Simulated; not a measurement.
# HfNi5: relaxation and properties, part 3 of 3

The task, for HfNi5: find the equilibrium cell and see whether it has a gap, which orbitals make up the states near it and how charge is shared.

DFT PBE, scalar-relativistic, plane waves, PAW.

## 5. Bands, states and charges

input.yaml

```yaml
crystal:
  lattice:
    - [0.0, 3.3423550014, 3.3423550014]
    - [3.3423550014, 0.0, 3.3423550014]
    - [3.3423550014, 3.3423550014, 0.0]
  atoms:
    - { symbol: Hf, position: [0.5, 0.5, 0.5] }
    - { symbol: Ni, position: [0.8759331724, 0.8759331724, 0.8759331724] }
    - { symbol: Ni, position: [0.3722004829, 0.8759331724, 0.8759331724] }
    - { symbol: Ni, position: [0.25, 0.25, 0.25], spin: -0.26 }
    - { symbol: Ni, position: [0.8759331724, 0.3722004829, 0.8759331724] }
    - { symbol: Ni, position: [0.8759331724, 0.8759331724, 0.3722004829] }
basis:
  ecutwfc: 420
kpoints:
  mp_grid: { grid: [10, 10, 10] }
  band_path:
    path:
      - [[0.0, 0.0, 0.0], [-0.5, -0.5, 0.0], [-0.375, -0.375, 0.25]]
      - [[-0.375, 0.0, 0.375], [0.0, 0.0, 0.0], [0.0, 0.0, 0.5], [-0.5, -0.25, 0.25], [-0.5, -0.5, 0.0]]
    npoints: 14
hamiltonian:
  xc: pbe
scf:
  occupations: { method: gaussian, width: 0.1 }
  n_extra_bands: 15
output:
  forces: true
  stress: true
  eigenvalues: true
  populations: true
  dos: { projected: true, de: 0.02, nscf_kmesh: { grid: [15, 15, 15] } }
  bader: true
magnetization:
  spin_polarized: true
checkpoint:
  read: start.run
  write: ck
  compress: false
  write_wavefunctions: false
  write_every: 100000
```

Command:

```bash
$ dft run input.yaml --threads 1 --pin off --max-ram 2560MiB --backend cpu --events-out ev --progress --plain --runs-dir out
```

What it wrote (excerpt; [...] marks lines left out):

```text
Warning: checkpoint.read: spin seed differs: saved a91c6f34bcda…, current bb250bd34bfe…; the loaded state replaces the seed-built initial guess (but the starting_ns of a DFT+U solve that opens without the state's occupation matrices), so the run may converge into the producing seed's [...]
Warning: RAYON_NUM_THREADS=1 ignored (pool sized by the plan → 1); use --threads N
scf.n_extra_bands = 15 over 58 filled bands (N_el = 116.0): the run solves 73 bands
[...]
Pseudopotentials: kind: paw
Pseudopotential: Hf, paw, valence charge 26, recommended cutoff 420 eV (normal), Hf.paw
[...]
  site symbol       q [e]    m [muB]
     0     Hf     26.0746     0.0316
     1     Ni     17.7685    -0.0848
     2     Ni     17.7685    -0.0848
     3     Ni     17.7650    -0.2315
     4     Ni     17.7685    -0.0848
     5     Ni     17.7685    -0.0848
  spilling = 0.009365 (of n_electrons = 116.000000)
--- Bader charges: 6 sites ---
  site symbol  charge [e]  shift [e]    m [muB]
     0     Hf      1.6266     0.0000     0.0213
     1     Ni     -0.3590     0.0000    -0.0778
     2     Ni     -0.3590     0.0000    -0.0778
     3     Ni     -0.1905     0.0000    -0.2255
     4     Ni     -0.3590     0.0000    -0.0778
     5     Ni     -0.3590     0.0000    -0.0778
  estimated error of the sums over rays = 3.8e-4 e
```

It took 5.4 min on 1 thread of Arm Neoverse V1, shared host; peak memory 0.83 GiB.

start.run is the saved state of the run that this one goes on from.

Per atom:

| atom | moment in the atom's sphere (μB) | Löwdin electrons | Bader charge (e) | Bader volume (Å³) |
| --- | --- | --- | --- | --- |
| Hf1 | 0.01 | 26.07 | +1.63 | 13.1 |
| Ni2 | -0.08 | 17.77 | -0.36 | 12.1 |
| Ni3 | -0.08 | 17.77 | -0.36 | 12.1 |
| Ni4 | -0.23 | 17.77 | -0.19 | 13.4 |
| Ni5 | -0.08 | 17.77 | -0.36 | 12.1 |
| Ni6 | -0.08 | 17.77 | -0.36 | 12.1 |

The Löwdin counts miss 1.09 of the 116 electrons, which the atomic orbitals do not span, so they are no charges.

From bands.tsv, the levels nearest the Fermi level at the path's corners, in eV from the Fermi level:

```
point  band 58 dn  band 57 up  band 58 up  band 59 dn  band 59 up  band 60 dn  band 60 up  band 61 dn
    Γ        0.23        0.27        0.36        0.23        0.36        0.23        0.36        0.87
    X       -0.36       -0.34       -0.17       -0.14        0.08        1.62        1.69        1.62
    U       -0.35       -0.19       -0.18       -0.20       -0.07        0.74        0.81        1.49
    K       -0.35       -0.19       -0.18       -0.20       -0.07        0.74        0.81        1.49
    Γ        0.23        0.27        0.36        0.23        0.36        0.23        0.36        0.87
    L        0.23       -0.52        0.36        1.01        1.04        1.02        1.07        1.02
    W       -0.28       -0.19       -0.08       -0.15       -0.03        0.11        0.19        1.91
    X       -0.36       -0.34       -0.17       -0.14        0.08        1.62        1.69        1.62
```

States per cell in windows of 1 eV, from dos.tsv and pdos.tsv (zero at the Fermi level):

| from | to | total | Hf 5d | Ni 4s | Ni 3d |
| --- | --- | --- | --- | --- | --- |
| -8 | -7 | 0.46 | 0.01 | 0.34 | 0.01 |
| -7 | -6 | 0.83 | 0.04 | 0.60 | 0.05 |
| -6 | -5 | 1.08 | 0.12 | 0.67 | 0.15 |
| -5 | -4 | 3.26 | 0.47 | 1.03 | 1.51 |
| -4 | -3 | 6.35 | 0.56 | 0.59 | 4.87 |
| -3 | -2 | 15.23 | 0.84 | 0.51 | 13.39 |
| -2 | -1 | 10.94 | 0.55 | 0.29 | 9.68 |
| -1 | 0 | 15.69 | 0.56 | 0.29 | 14.63 |
| 0 | 1 | 3.55 | 0.53 | 0.26 | 2.42 |
| 1 | 2 | 2.56 | 0.71 | 0.29 | 0.97 |
| 2 | 3 | 3.72 | 2.21 | 0.16 | 0.93 |
| 3 | 4 | 3.17 | 1.55 | 0.42 | 0.52 |
| 4 | 5 | 2.28 | 0.74 | 0.43 | 0.28 |
| 5 | 6 | 0.76 | 0.18 | 0.14 | 0.08 |

Below -8 eV lie 62 or so more states.

## 6. Summary of results

What follows sums up all 3 parts. Changes of volume or cell count from the first structure of part 1.

```
                                                               quantity                                                                      value
                                            relaxed cell (conventional)  a = 6.685 Å, b = 6.685 Å, c = 6.685 Å, α = 90.00°, β = 90.00°, γ = 90.00°
                                                   space group (0.01 Å)                                                            F-43m (No. 216)
                                                                 volume                                                              12.45 Å³/atom
formation energy (elements from runs with the same settings, not shown)                                                              -0.34 eV/atom
                                                           total moment                                                              -0.52 μB/cell
                                                                    gap                                                               none (metal)
                                              states at the Fermi level                                                       6.90 per eV per cell
                                                          Bader charges                                              Hf +1.63, Ni -0.36 to -0.19 e
```

The relaxed volume is 4.1 % larger than at the start. There is no gap at this level. Of the projected weight within 0.25 eV of the Fermi level, the largest part is Ni 3d (88 %). Bader charges reach 1.6 e, so charge transfer in this metal is strong. Spin-orbit coupling is left out, which matters for the bands of Hf.
